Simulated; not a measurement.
# BGePH (doublet): inputs that go wrong at distance Ge2–H4 = 2.135 Å

2 inputs are run for BGePH (doublet) as typed; the log has to tell whether the result can be used and what must change.

Computed with an electronic-structure code, Gaussian basis. Level: the settings change from run to run.

## (1) The geometry

The geometry derives from a PBE0/def2-TZVP stationary point (not a proven minimum). One bond is set to the value named and the two fragments are kept rigid. No spin-orbit coupling is included. 

4 atoms, charge 0, spin multiplicity 2.

Atoms are counted from 1 here; the program's logs count them from 0.

Bond lengths: B1–Ge2 2.043 Å, B1–P3 1.739 Å, Ge2–P3 2.391 Å. Angles: Ge2–B1–P3 78.0°, B1–Ge2–P3 45.3°, B1–P3–Ge2 56.7°.

Geometry (Å):

```xyz
4
charge 0, multiplicity 2
B     0.0000   -1.2519   -0.8062
Ge    0.0000    0.0282    0.7856
P     0.0000    0.3005   -1.5903
H     0.0000    2.1600    0.9021
```

## (2) Try 1

The input, in.yaml:

```yaml
crystal:
  periodic: [false, false, false]
  atoms:
    - {symbol: B, position_ang: [0.000000, -1.251937, -0.806188]}
    - {symbol: Ge, position_ang: [0.000000, 0.028215, 0.785553]}
    - {symbol: P, position_ang: [0.000000, 0.300512, -1.590255]}
    - {symbol: H, position_ang: [0.000000, 2.160032, 0.902090]}
basis:
  gaussian: {orbitals: cc-pVDZ, fitting: {mean_field: def2-universal-jkfit}}
correlation: {method: fic_mrcisd_q, electrons: outside_noble_gas, active_space: {window: {electrons: 3, orbitals: 3}}}
magnetization: {spin_polarized: true, initial_magnetization: 1}
```

On the command line:

```bash
dft run in.yaml --threads 1 --pin off --events-out ev --progress --plain --max-ram 2393MiB
```

Log:

```text
Error: invalid value for `correlation.active_space`: it starts from restricted Hartree–Fock orbitals; set hamiltonian.xc: hf without magnetization.spin_polarized
```

Wall time 0.03 s (1 thread of AMD EPYC 7R43, shared host).

What is wrong: The run was refused. An active space is asked on unrestricted orbitals. Cure: drop spin_polarized: true.

## (3) Try 2

The input, in.yaml:

```yaml
crystal:
  periodic: [false, false, false]
  atoms:
    - {symbol: B, position_ang: [0.000000, -1.251937, -0.806188]}
    - {symbol: Ge, position_ang: [0.000000, 0.028215, 0.785553]}
    - {symbol: P, position_ang: [0.000000, 0.300512, -1.590255]}
    - {symbol: H, position_ang: [0.000000, 2.160032, 0.902090]}
basis:
  gaussian: {orbitals: cc-pVDZ}
magnetization: {spin_polarized: false, initial_magnetization: 1}
correlation: {method: fic_mrcisd_q, electrons: outside_noble_gas, active_space: {window: {electrons: 19, orbitals: 14}}}
scf: {lower_state_search: off}
```

Launched as before.

Log:

```text
Functional definition: HF
  name "HF"
  cite "Fock, Z. Phys. 61, 126 (1930) doi:10.1007/BF01340294"
  parent pbe
  exchange = exact_x
  correlation = 0
these checks for a lower state are left out or cut short: stability, starts, cluster_reference, orbital_swaps, neighbouring_geometries, increment
697 factors; integrals over basis functions are off by at most 1.7e-3 eV
mean field evaluation 1: about -66426.3954 eV, gradient 1.1e1 eV
mean field evaluation 2: about -66426.4346 eV, gradient 1.1e1 eV
mean field evaluation 4: about -66427.4695 eV, gradient 2.8e0 eV
mean field evaluation 8: about -66427.6823 eV, gradient 8.7e-1 eV
mean field evaluation 16: about -66427.7071 eV, gradient 1.5e-5 eV
mean field -66427.70710998 eV, -2441.1732099749 hartree, gradient 2.9e-6 eV, S^2 0.750000; 0 other end points of the search recorded, 0 dependent functions left out
reference -66427.70710998 eV, -2441.1732099749 hartree; 27, 26 occupied and 37, 38 virtual orbitals, 697 factors
Error: with the contracted functions of a state the run needs 3.08 GiB of memory, and 2.33 GiB are given
refused for memory
```

It took 1.2 s on 1 thread of AMD EPYC 7R43, shared host.

**Diagnosis.** The program refused it for memory. The method needs more than --max-ram allows. Cure: a smaller space or basis, or more memory.

## (4) Summary

| try | level | ended | cause | time |
| --- | --- | --- | --- | --- |
| 1 | MRCISD+Q(3,3)/cc-pVDZ | refused | an active space is asked on unrestricted orbitals | 0.03 s |
| 2 | MRCISD+Q(19,14)/cc-pVDZ | out of memory | the method needs more than --max-ram allows | 1.2 s |

1 refused, 1 out of memory.
